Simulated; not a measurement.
# C₉H₁₈O: single points with varied inputs

How do the results and run time of C₉H₁₈O respond when the settings are drawn wide?

The runs use an electronic-structure code, Gaussian basis; the settings change from run to run.

**1. The geometry**

The geometry comes from an earlier relaxation with PBE0-D4 in a triple-zeta def2 set; it is a stationary point, not always the lowest conformer.

SMILES `CC(=O)C(C)(C)C(C)(C)C`, 28 atoms, charge 0, spin multiplicity 1.

Atoms are counted from 1 here; the program's logs count them from 0.

Bond lengths: C1–C2 1.507 Å, C1–H11 1.090 Å, C1–H12 1.094 Å, C1–H13 1.089 Å, C2–O3 1.208 Å, C2–C4 1.537 Å, C4–C5 1.529 Å, C4–C6 1.529 Å, C4–C7 1.581 Å, C5–H14 1.093 Å, C5–H15 1.092 Å, C5–H16 1.088 Å, C6–H17 1.091 Å, C6–H18 1.091 Å, C6–H19 1.092 Å, C7–C8 1.529 Å, C7–C9 1.530 Å, C7–C10 1.529 Å and more. Angles: C2–C1–H11 112.5°, C2–C1–H12 109.3°, C2–C1–H13 108.9°, H11–C1–H12 106.9°, H11–C1–H13 110.4°, H12–C1–H13 108.7°, C1–C2–O3 119.6°, C1–C2–C4 119.6°, O3–C2–C4 120.7°, C2–C4–C5 107.2°, C2–C4–C6 111.1°, C2–C4–C7 107.9°, C5–C4–C6 108.0°, C5–C4–C7 111.5°, C6–C4–C7 111.2°, C4–C5–H14 109.9°, C4–C5–H15 111.0°, C4–C5–H16 111.5° and more.

As a file:

```
C     1.6064   -0.0120    2.1876
C     1.1966    0.7362    0.9448
O     1.9774    1.4934    0.4186
C    -0.2168    0.5424    0.3722
C    -0.7316    1.9229   -0.0382
C    -1.1669   -0.0199    1.4305
C    -0.1078   -0.4275   -0.8714
C    -1.4968   -0.8875   -1.3144
C     0.7125   -1.6730   -0.5277
C     0.5652    0.2637   -2.0570
H     1.3018   -1.0584    2.1641
H     1.1221    0.4411    3.0577
H     2.6855    0.0672    2.3073
H    -0.9151    2.5313    0.8513
H    -1.6756    1.8431   -0.5808
H    -0.0081    2.4506   -0.6557
H    -0.9510   -1.0549    1.7003
H    -2.1962    0.0209    1.0722
H    -1.1242    0.5789    2.3430
H    -1.9748   -1.5328   -0.5750
H    -1.4062   -1.4618   -2.2401
H    -2.1637   -0.0467   -1.5177
H     1.7584   -1.4293   -0.3244
H     0.3093   -2.2128    0.3325
H     0.7009   -2.3624   -1.3756
H    -0.0556    1.0647   -2.4624
H     0.7222   -0.4653   -2.8566
H     1.5321    0.6882   -1.7853
```

**2. r2SCANh/def2-TZVPD**

Set apart from the defaults: charge +1, multiplicity 2, atoms shaken by 0.15 Å.

in.yaml

```yaml
crystal:
  periodic: [false, false, false]
  atoms:
    - {symbol: C, position_ang: [1.599855, 0.009299, 2.029819]}
    - {symbol: C, position_ang: [1.065312, 0.829046, 0.891632]}
    - {symbol: O, position_ang: [2.053301, 1.439609, 0.347090]}
    - {symbol: C, position_ang: [-0.229492, 0.878426, 0.924622]}
    - {symbol: C, position_ang: [-0.391993, 1.959500, -0.099629]}
    - {symbol: C, position_ang: [-1.282269, 0.147997, 1.143580]}
    - {symbol: C, position_ang: [-0.319193, -0.334308, -0.804411]}
    - {symbol: C, position_ang: [-1.594564, -0.744758, -1.081740]}
    - {symbol: C, position_ang: [0.841135, -1.539540, -0.738843]}
    - {symbol: C, position_ang: [0.717989, 0.378769, -1.832618]}
    - {symbol: H, position_ang: [1.373500, -1.111733, 2.267788]}
    - {symbol: H, position_ang: [1.221998, 0.304000, 2.990781]}
    - {symbol: H, position_ang: [2.546497, -0.023576, 2.234681]}
    - {symbol: H, position_ang: [-0.925350, 2.540590, 0.946165]}
    - {symbol: H, position_ang: [-1.695953, 1.801008, -0.668593]}
    - {symbol: H, position_ang: [0.056486, 2.425845, -0.676422]}
    - {symbol: H, position_ang: [-0.794774, -0.997356, 1.682331]}
    - {symbol: H, position_ang: [-2.303465, -0.112103, 1.074673]}
    - {symbol: H, position_ang: [-1.236897, 0.551291, 2.313253]}
    - {symbol: H, position_ang: [-1.748006, -1.570817, -0.438612]}
    - {symbol: H, position_ang: [-1.547194, -1.392597, -2.188150]}
    - {symbol: H, position_ang: [-2.198380, 0.281663, -1.301119]}
    - {symbol: H, position_ang: [1.851087, -1.476591, -0.425206]}
    - {symbol: H, position_ang: [0.460312, -2.245452, 0.282403]}
    - {symbol: H, position_ang: [0.576026, -2.450640, -1.407674]}
    - {symbol: H, position_ang: [-0.113305, 1.141813, -2.579466]}
    - {symbol: H, position_ang: [0.481928, -0.509896, -2.676310]}
    - {symbol: H, position_ang: [1.539651, 0.575301, -1.977092]}
basis:
  gaussian: {orbitals: def2-TZVPD}
total_charge: 1
magnetization: {spin_polarized: true, initial_magnetization: 1}
hamiltonian: {xc: {name: r2SCANh}}
```

Started as:

```
> dft run in.yaml --threads 4 --pin off --events-out ev --progress --plain --max-ram 41984MiB --backend cuda --devices 0, --max-vram 37GiB
```

Log:

```text
Functional definition: r2SCANh
  name "r2SCANh"
  cite "Bursch, Neugebauer, Ehlert & Grimme, J. Chem. Phys. 156, 134105 (2022) doi:10.1063/5.0086040"
  cite "Furness, Kaplan, Ning, Perdew & Sun, J. Phys. Chem. Lett. 11, 8208 (2020) doi:10.1021/acs.jpclett.0c02405"
  cite "Furness, Kaplan, Ning, Perdew & Sun, J. Phys. Chem. Lett. 11, 9248 (2020) doi:10.1021/acs.jpclett.0c03077"
  parent r2scan
  parameter a = 0.1
  parameter k0 = 0.174
  parameter k1 = 0.065
  parameter a1 = 4.9479
  exchange = (1 - a)*r2scan_x(k0 = k0, k1 = k1, a1 = a1) + a*exact_x
  correlation = r2scan_c
2668 factors; their error is unknown
mean field evaluation 1: about -11605.3642 eV, gradient 8.8e1 eV
mean field evaluation 2: about -11435.1144 eV, gradient 1.8e2 eV
mean field evaluation 4: about -11641.3713 eV, gradient 2.1e1 eV
mean field evaluation 8: about -11643.5478 eV, gradient 6.9e-1 eV
mean field evaluation 16: about -11643.4977 eV, gradient 6.3e-2 eV
mean field evaluation 32: about -11643.4977 eV, gradient 1.9e-4 eV
mean field -11643.49773421 eV, -427.8906494861 hartree, gradient 8.4e-6 eV, S^2 0.773187; 4 other end points of the search recorded, 0 dependent functions left out
reference -11643.49775762 eV, -427.8906503464 hartree; 40, 39 occupied and 495, 496 virtual orbitals, 2668 factors
Total energy: -11643.49775762 eV, -427.8906503464 hartree
```

Run time: 17 s. Hardware: 1 × H100 (card shared with other runs) with 4 threads of AMD EPYC 7R13, shared host.

⟨S²⟩ 0.773.

**3. LC-wPBE/cc-pVDZ**

This run has multiplicity 3, high accuracy.

in.yaml

```yaml
crystal:
  periodic: [false, false, false]
  atoms:
    - {symbol: C, position_ang: [1.606389, -0.012004, 2.187645]}
    - {symbol: C, position_ang: [1.196610, 0.736235, 0.944831]}
    - {symbol: O, position_ang: [1.977357, 1.493384, 0.418623]}
    - {symbol: C, position_ang: [-0.216822, 0.542385, 0.372230]}
    - {symbol: C, position_ang: [-0.731583, 1.922866, -0.038222]}
    - {symbol: C, position_ang: [-1.166851, -0.019926, 1.430460]}
    - {symbol: C, position_ang: [-0.107752, -0.427531, -0.871362]}
    - {symbol: C, position_ang: [-1.496836, -0.887532, -1.314392]}
    - {symbol: C, position_ang: [0.712505, -1.672977, -0.527707]}
    - {symbol: C, position_ang: [0.565202, 0.263660, -2.057035]}
    - {symbol: H, position_ang: [1.301833, -1.058385, 2.164098]}
    - {symbol: H, position_ang: [1.122065, 0.441113, 3.057736]}
    - {symbol: H, position_ang: [2.685454, 0.067226, 2.307348]}
    - {symbol: H, position_ang: [-0.915142, 2.531290, 0.851345]}
    - {symbol: H, position_ang: [-1.675587, 1.843145, -0.580808]}
    - {symbol: H, position_ang: [-0.008074, 2.450562, -0.655664]}
    - {symbol: H, position_ang: [-0.950987, -1.054928, 1.700290]}
    - {symbol: H, position_ang: [-2.196227, 0.020852, 1.072180]}
    - {symbol: H, position_ang: [-1.124178, 0.578873, 2.343037]}
    - {symbol: H, position_ang: [-1.974777, -1.532809, -0.575041]}
    - {symbol: H, position_ang: [-1.406160, -1.461803, -2.240103]}
    - {symbol: H, position_ang: [-2.163726, -0.046687, -1.517659]}
    - {symbol: H, position_ang: [1.758376, -1.429285, -0.324423]}
    - {symbol: H, position_ang: [0.309278, -2.212792, 0.332508]}
    - {symbol: H, position_ang: [0.700947, -2.362447, -1.375588]}
    - {symbol: H, position_ang: [-0.055594, 1.064667, -2.462401]}
    - {symbol: H, position_ang: [0.722172, -0.465345, -2.856626]}
    - {symbol: H, position_ang: [1.532111, 0.688172, -1.785300]}
basis:
  gaussian: {orbitals: cc-pVDZ}
magnetization: {spin_polarized: true, initial_magnetization: 2}
hamiltonian: {xc: {name: LC-wPBE}}
accuracy: high
```

Started as:

```
> dft run in.yaml --threads 4 --pin off --events-out ev --progress --plain --max-ram 41984MiB --backend cpu
```

Log, shortened:

```text
Functional definition: LC-wPBE
  name "LC-wPBE"
  cite "Vydrov & Scuseria, J. Chem. Phys. 125, 234109 (2006) doi:10.1063/1.2409292"
  cite "Heyd & Scuseria, J. Chem. Phys. 120, 7274 (2004) doi:10.1063/1.1668634"
  cite "Ernzerhof & Perdew, J. Chem. Phys. 109, 3313 (1998) doi:10.1063/1.476928"
  cite "Perdew, Burke & Ernzerhof, Phys. Rev. Lett. 77, 3865 (1996) doi:10.1103/PhysRevLett.77.3865"
  parent pbe
[...]
5899 factors; integrals over basis functions are off by at most 9.4e-9 eV
1165 factors; integrals over basis functions are off by at most 2.5e-9 eV
[...]
mean field -11663.92607281 eV, -428.6413770829 hartree, gradient 6.8e-8 eV, S^2 2.005888; 0 other end points of the search recorded, 0 dependent functions left out
reference -11663.92607281 eV, -428.6413770829 hartree; 41, 39 occupied and 189, 191 virtual orbitals, 5899 factors
Total energy: -11663.92607281 eV, -428.6413770829 hartree
```

Wall time 46 s (4 threads of AMD EPYC 7R13, shared host); peak memory 2.8 GiB.

⟨S²⟩ 2.006.

**4. B3LYP5/def2-mTZVPP**

This run has atoms shaken by 0.15 Å, finite nuclei.

in.yaml

```yaml
crystal:
  periodic: [false, false, false]
  atoms:
    - {symbol: C, position_ang: [1.512447, 0.057171, 2.454471]}
    - {symbol: C, position_ang: [1.388570, 0.968807, 1.012490]}
    - {symbol: O, position_ang: [2.012703, 1.519199, 0.375010]}
    - {symbol: C, position_ang: [-0.178975, 0.555491, 0.313944]}
    - {symbol: C, position_ang: [-0.639193, 1.926267, -0.109244]}
    - {symbol: C, position_ang: [-1.235745, -0.045341, 1.448582]}
    - {symbol: C, position_ang: [-0.289370, -0.329450, -0.940862]}
    - {symbol: C, position_ang: [-1.611776, -0.981889, -1.422269]}
    - {symbol: C, position_ang: [0.719648, -1.839086, -0.709301]}
    - {symbol: C, position_ang: [0.437794, 0.287921, -1.954967]}
    - {symbol: H, position_ang: [1.164866, -1.018544, 2.058972]}
    - {symbol: H, position_ang: [1.080914, 0.433401, 2.935559]}
    - {symbol: H, position_ang: [2.512791, 0.532386, 2.385829]}
    - {symbol: H, position_ang: [-0.917290, 2.662837, 0.830429]}
    - {symbol: H, position_ang: [-1.588728, 2.131206, -0.890872]}
    - {symbol: H, position_ang: [0.067351, 2.808475, -0.600475]}
    - {symbol: H, position_ang: [-0.641294, -1.161526, 1.366001]}
    - {symbol: H, position_ang: [-1.986058, -0.041065, 1.221881]}
    - {symbol: H, position_ang: [-0.946234, 0.597061, 2.344379]}
    - {symbol: H, position_ang: [-1.943101, -1.441265, -0.757297]}
    - {symbol: H, position_ang: [-1.613308, -1.297648, -2.333846]}
    - {symbol: H, position_ang: [-2.141804, -0.117436, -1.398751]}
    - {symbol: H, position_ang: [1.707888, -1.547858, -0.279817]}
    - {symbol: H, position_ang: [-0.014955, -2.275766, 0.646377]}
    - {symbol: H, position_ang: [0.717416, -1.989363, -1.278821]}
    - {symbol: H, position_ang: [0.151724, 1.370419, -2.555090]}
    - {symbol: H, position_ang: [0.447307, -0.321337, -3.007939]}
    - {symbol: H, position_ang: [1.554956, 0.759252, -1.882287]}
basis:
  gaussian: {orbitals: def2-mTZVPP, nuclear_model: gaussian}
hamiltonian: {xc: {name: B3LYP5}}
```

Started as:

```
> dft run in.yaml --threads 4 --pin off --events-out ev --progress --plain --max-ram 41984MiB --backend cuda --devices 0, --max-vram 37GiB
```

Log, shortened:

```text
Functional definition: B3LYP5
  name "B3LYP5"
  cite "Stephens, Devlin, Chabalowski & Frisch, J. Phys. Chem. 98, 11623 (1994) doi:10.1021/j100096a001"
  cite "Becke, Phys. Rev. A 38, 3098 (1988) doi:10.1103/PhysRevA.38.3098"
  cite "Lee, Yang & Parr, Phys. Rev. B 37, 785 (1988) doi:10.1103/PhysRevB.37.785"
  cite "Vosko, Wilk & Nusair, Can. J. Phys. 58, 1200 (1980) doi:10.1139/p80-159"
[...]
2851 factors; their error is unknown
[...]
mean field -11636.84314675 eV, -427.6460979075 hartree, gradient 5.6e-5 eV, S^2 0.000000; 0 other end points of the search recorded, 0 dependent functions left out
reference -11636.84348340 eV, -427.6461102791 hartree; 40, 40 occupied and 245, 245 virtual orbitals, 2851 factors
Total energy: -11636.84348340 eV, -427.6461102791 hartree
```

It took 3.7 s on 1 × H100 (card shared with other runs) with 4 threads of AMD EPYC 7R13, shared host.

**5. revPBE/def2-SVPD**

Options: the search for lower states set to light.

in.yaml

```yaml
crystal:
  periodic: [false, false, false]
  atoms:
    - {symbol: C, position_ang: [1.606389, -0.012004, 2.187645]}
    - {symbol: C, position_ang: [1.196610, 0.736235, 0.944831]}
    - {symbol: O, position_ang: [1.977357, 1.493384, 0.418623]}
    - {symbol: C, position_ang: [-0.216822, 0.542385, 0.372230]}
    - {symbol: C, position_ang: [-0.731583, 1.922866, -0.038222]}
    - {symbol: C, position_ang: [-1.166851, -0.019926, 1.430460]}
    - {symbol: C, position_ang: [-0.107752, -0.427531, -0.871362]}
    - {symbol: C, position_ang: [-1.496836, -0.887532, -1.314392]}
    - {symbol: C, position_ang: [0.712505, -1.672977, -0.527707]}
    - {symbol: C, position_ang: [0.565202, 0.263660, -2.057035]}
    - {symbol: H, position_ang: [1.301833, -1.058385, 2.164098]}
    - {symbol: H, position_ang: [1.122065, 0.441113, 3.057736]}
    - {symbol: H, position_ang: [2.685454, 0.067226, 2.307348]}
    - {symbol: H, position_ang: [-0.915142, 2.531290, 0.851345]}
    - {symbol: H, position_ang: [-1.675587, 1.843145, -0.580808]}
    - {symbol: H, position_ang: [-0.008074, 2.450562, -0.655664]}
    - {symbol: H, position_ang: [-0.950987, -1.054928, 1.700290]}
    - {symbol: H, position_ang: [-2.196227, 0.020852, 1.072180]}
    - {symbol: H, position_ang: [-1.124178, 0.578873, 2.343037]}
    - {symbol: H, position_ang: [-1.974777, -1.532809, -0.575041]}
    - {symbol: H, position_ang: [-1.406160, -1.461803, -2.240103]}
    - {symbol: H, position_ang: [-2.163726, -0.046687, -1.517659]}
    - {symbol: H, position_ang: [1.758376, -1.429285, -0.324423]}
    - {symbol: H, position_ang: [0.309278, -2.212792, 0.332508]}
    - {symbol: H, position_ang: [0.700947, -2.362447, -1.375588]}
    - {symbol: H, position_ang: [-0.055594, 1.064667, -2.462401]}
    - {symbol: H, position_ang: [0.722172, -0.465345, -2.856626]}
    - {symbol: H, position_ang: [1.532111, 0.688172, -1.785300]}
basis:
  gaussian: {orbitals: def2-SVPD}
hamiltonian: {xc: {name: revPBE}}
scf: {lower_state_search: light}
```

Launched as before.

Log:

```text
Functional definition: revPBE
  name "revPBE"
  cite "Zhang & Yang, Phys. Rev. Lett. 80, 890 (1998) doi:10.1103/PhysRevLett.80.890"
  cite "Perdew, Burke & Ernzerhof, Phys. Rev. Lett. 77, 3865 (1996) doi:10.1103/PhysRevLett.77.3865"
  parameter kappa = 1.245
  parameter beta = 0.06672455060314922
  exchange = pbe_x(kappa = kappa, mu = beta*pi^2/3)
  correlation = pbe_c(beta = beta)
2858 factors; their error is unknown
mean field evaluation 1: about -11637.2172 eV, gradient 1.0e2 eV
mean field evaluation 2: about -11576.0225 eV, gradient 1.8e2 eV
mean field evaluation 4: about -11662.1263 eV, gradient 1.9e1 eV
mean field evaluation 8: about -11662.8028 eV, gradient 5.0e-1 eV
mean field evaluation 16: about -11662.6516 eV, gradient 2.9e-3 eV
mean field -11662.65161484 eV, -428.5945416163 hartree, gradient 7.6e-5 eV, S^2 0.000000; 0 other end points of the search recorded, 0 dependent functions left out
reference -11662.65169781 eV, -428.5945446654 hartree; 40, 40 occupied and 307, 307 virtual orbitals, 2858 factors
Total energy: -11662.65169781 eV, -428.5945446654 hartree
```

Run time: 4.8 s. Hardware: 1 × H100 (card shared with other runs) with 4 threads of AMD EPYC 7R13, shared host.

**6. SPW92/6-31G***

Options: multiplicity 3.

Edit in.yaml of step 5 so:

```diff
@@ -32,4 +32,5 @@
 basis:
-  gaussian: {orbitals: def2-SVPD}
-hamiltonian: {xc: {name: revPBE}}
-scf: {lower_state_search: light}
+  gaussian: {orbitals: "6-31G*"}
+magnetization: {spin_polarized: true, initial_magnetization: 2}
+hamiltonian: {xc: {name: SPW92}}
+output: {forces: true}
```

Started as:

```
> dft run in.yaml --threads 4 --pin off --events-out ev --progress --plain --max-ram 41984MiB --backend cpu
```

Log, shortened:

```text
Functional definition: SPW92
  name "SPW92"
  cite "Dirac, Proc. Camb. Phil. Soc. 26, 376 (1930) doi:10.1017/S0305004100016108"
  cite "Slater, Phys. Rev. 81, 385 (1951) doi:10.1103/PhysRev.81.385"
  cite "Perdew & Wang, Phys. Rev. B 45, 13244 (1992) doi:10.1103/PhysRevB.45.13244"
[...]
2430 factors; their error is unknown
[...]
mean field -11564.56819834 eV, -424.9900425430 hartree, gradient 1.6e-5 eV, S^2 2.002164; 1 other end points of the search recorded, 0 dependent functions left out
[...]
reference -11564.56822704 eV, -424.9900435979 hartree; 41, 39 occupied and 145, 147 virtual orbitals, 2430 factors
Total energy: -11564.56822704 eV, -424.9900435979 hartree
Atom 0 at     1.606389    -0.012004     2.187645 Å, force    -0.368174     0.579124    -0.317487 eV/Å
Atom 1 at     1.196610     0.736235     0.944831 Å, force    -3.567368    -3.863934     2.727358 eV/Å
[...]
Atom 18 at    -1.124178     0.578873     2.343037 Å, force     0.051322     0.273785     0.360810 eV/Å
Atom 19 at    -1.974777    -1.532809    -0.575041 Å, force    -0.179175    -0.268455     0.357534 eV/Å
Atom 20 at    -1.406160    -1.461803    -2.240103 Å, force     0.034328    -0.248243    -0.410593 eV/Å
Atom 21 at    -2.163726    -0.046687    -1.517659 Å, force    -0.282185     0.404940    -0.077537 eV/Å
Atom 22 at     1.758376    -1.429285    -0.324423 Å, force     0.378514     0.216409     0.141561 eV/Å
Atom 23 at     0.309278    -2.212792     0.332508 Å, force    -0.196495    -0.214027     0.411825 eV/Å
Atom 24 at     0.700947    -2.362447    -1.375588 Å, force    -0.059445    -0.307722    -0.368649 eV/Å
Atom 25 at    -0.055594     1.064667    -2.462401 Å, force    -0.280606     0.377231    -0.163225 eV/Å
Atom 26 at     0.722172    -0.465345    -2.856626 Å, force     0.112023    -0.297694    -0.331476 eV/Å
Atom 27 at     1.532111     0.688172    -1.785300 Å, force     0.532808     0.233849     0.262457 eV/Å
Dipole moment:    -0.315916    -0.252507     0.104174 e Å
```

It took 5.5 s on 4 threads of AMD EPYC 7R13, shared host.

Largest force 6.089 eV/Å, dipole 2.01 D, ⟨S²⟩ 2.002.

**7. wB97X/def2-TZVPP**

Options: atoms shaken by 0.08 Å, high accuracy, the search for lower states set to full.

in.yaml

```yaml
crystal:
  periodic: [false, false, false]
  atoms:
    - {symbol: C, position_ang: [1.709097, 0.053199, 2.117860]}
    - {symbol: C, position_ang: [1.114767, 0.533311, 0.889531]}
    - {symbol: O, position_ang: [1.905315, 1.463519, 0.284128]}
    - {symbol: C, position_ang: [-0.224495, 0.501384, 0.252004]}
    - {symbol: C, position_ang: [-0.810314, 1.827255, -0.127494]}
    - {symbol: C, position_ang: [-1.231359, -0.098633, 1.487640]}
    - {symbol: C, position_ang: [-0.152253, -0.378359, -0.850785]}
    - {symbol: C, position_ang: [-1.397266, -0.944824, -1.424039]}
    - {symbol: C, position_ang: [0.739426, -1.556373, -0.607513]}
    - {symbol: C, position_ang: [0.629047, 0.281617, -2.041564]}
    - {symbol: H, position_ang: [1.187938, -1.097528, 2.285497]}
    - {symbol: H, position_ang: [1.158698, 0.386401, 3.086299]}
    - {symbol: H, position_ang: [2.717276, -0.048714, 2.234323]}
    - {symbol: H, position_ang: [-0.900248, 2.489881, 0.841371]}
    - {symbol: H, position_ang: [-1.661186, 1.928019, -0.673555]}
    - {symbol: H, position_ang: [-0.001132, 2.341877, -0.750617]}
    - {symbol: H, position_ang: [-0.961895, -0.968668, 1.661983]}
    - {symbol: H, position_ang: [-2.156581, 0.008524, 1.095576]}
    - {symbol: H, position_ang: [-1.152631, 0.520170, 2.331804]}
    - {symbol: H, position_ang: [-1.982570, -1.494995, -0.562679]}
    - {symbol: H, position_ang: [-1.377149, -1.456893, -2.362195]}
    - {symbol: H, position_ang: [-2.026048, -0.145752, -1.565559]}
    - {symbol: H, position_ang: [1.703001, -1.386141, -0.285813]}
    - {symbol: H, position_ang: [0.286449, -2.293368, 0.269492]}
    - {symbol: H, position_ang: [0.743569, -2.415315, -1.314125]}
    - {symbol: H, position_ang: [-0.064523, 1.127280, -2.511544]}
    - {symbol: H, position_ang: [0.753494, -0.615883, -2.916371]}
    - {symbol: H, position_ang: [1.525507, 0.645695, -1.689178]}
basis:
  gaussian: {orbitals: def2-TZVPP}
hamiltonian: {xc: {name: wB97X}}
accuracy: high
scf: {lower_state_search: full}
output: {forces: true}
```

Started as:

```
> dft run in.yaml --threads 4 --pin off --events-out ev --progress --plain --max-ram 41984MiB --backend cuda --devices 0, --max-vram 37GiB
```

Log, shortened:

```text
Functional definition: wB97X
  name "wB97X"
  cite "Chai & Head-Gordon, J. Chem. Phys. 128, 084106 (2008) doi:10.1063/1.2834918"
  cite "Becke, J. Chem. Phys. 107, 8554 (1997) doi:10.1063/1.475007"
[...]
  # The coefficients of nought are those of the uniform gas.
[...]
      + exact_x_lr(omega)
[...]
      + integral(e_c_pw_opposite_spin*poly(b97_u_opposite, 1, cos1, cos2, cos3, cos4))
10407 factors; integrals over basis functions are off by at most 2.2e-7 eV
877 factors; integrals over basis functions are off by at most 2.8e-9 eV
[...]
mean field -11670.39239897 eV, -428.8790101860 hartree, gradient 4.1e-8 eV, S^2 0.000000; 0 other end points of the search recorded, 0 dependent functions left out
[...]
reference -11670.39239432 eV, -428.8790100151 hartree; 40, 40 occupied and 522, 522 virtual orbitals, 10407 factors
Total energy: -11670.39239432 eV, -428.8790100151 hartree
[...]
Atom 18 at    -1.152631     0.520170     2.331804 Å, force     0.274406     0.912052     1.129997 eV/Å
Atom 19 at    -1.982570    -1.494995    -0.562679 Å, force     1.182303     0.263165    -1.971513 eV/Å
Atom 20 at    -1.377149    -1.456893    -2.362195 Å, force     0.575803    -0.702241    -0.212703 eV/Å
Atom 21 at    -2.026048    -0.145752    -1.565559 Å, force    -1.879330     2.116131    -0.759025 eV/Å
Atom 22 at     1.703001    -1.386141    -0.285813 Å, force     2.304119     0.633197     0.391177 eV/Å
Atom 23 at     0.286449    -2.293368     0.269492 Å, force     0.889269     2.079219    -1.360744 eV/Å
Atom 24 at     0.743569    -2.415315    -1.314125 Å, force     0.089639     1.341300    -0.572969 eV/Å
Atom 25 at    -0.064523     1.127280    -2.511544 Å, force     1.828138    -1.691614     0.750761 eV/Å
Atom 26 at     0.753494    -0.615883    -2.916371 Å, force    -0.113225     2.770407     2.421852 eV/Å
Atom 27 at     1.525507     0.645695    -1.689178 Å, force     2.060200     0.938132     0.169009 eV/Å
Dipole moment:    -0.392532    -0.408749     0.322935 e Å
```

Wall time 26 s (1 × H100 (card shared with other runs) with 4 threads of AMD EPYC 7R13, shared host); peak host memory 3 GiB.

Largest force 11.092 eV/Å, dipole 3.13 D.

(Part 1 of 2 ends here.)
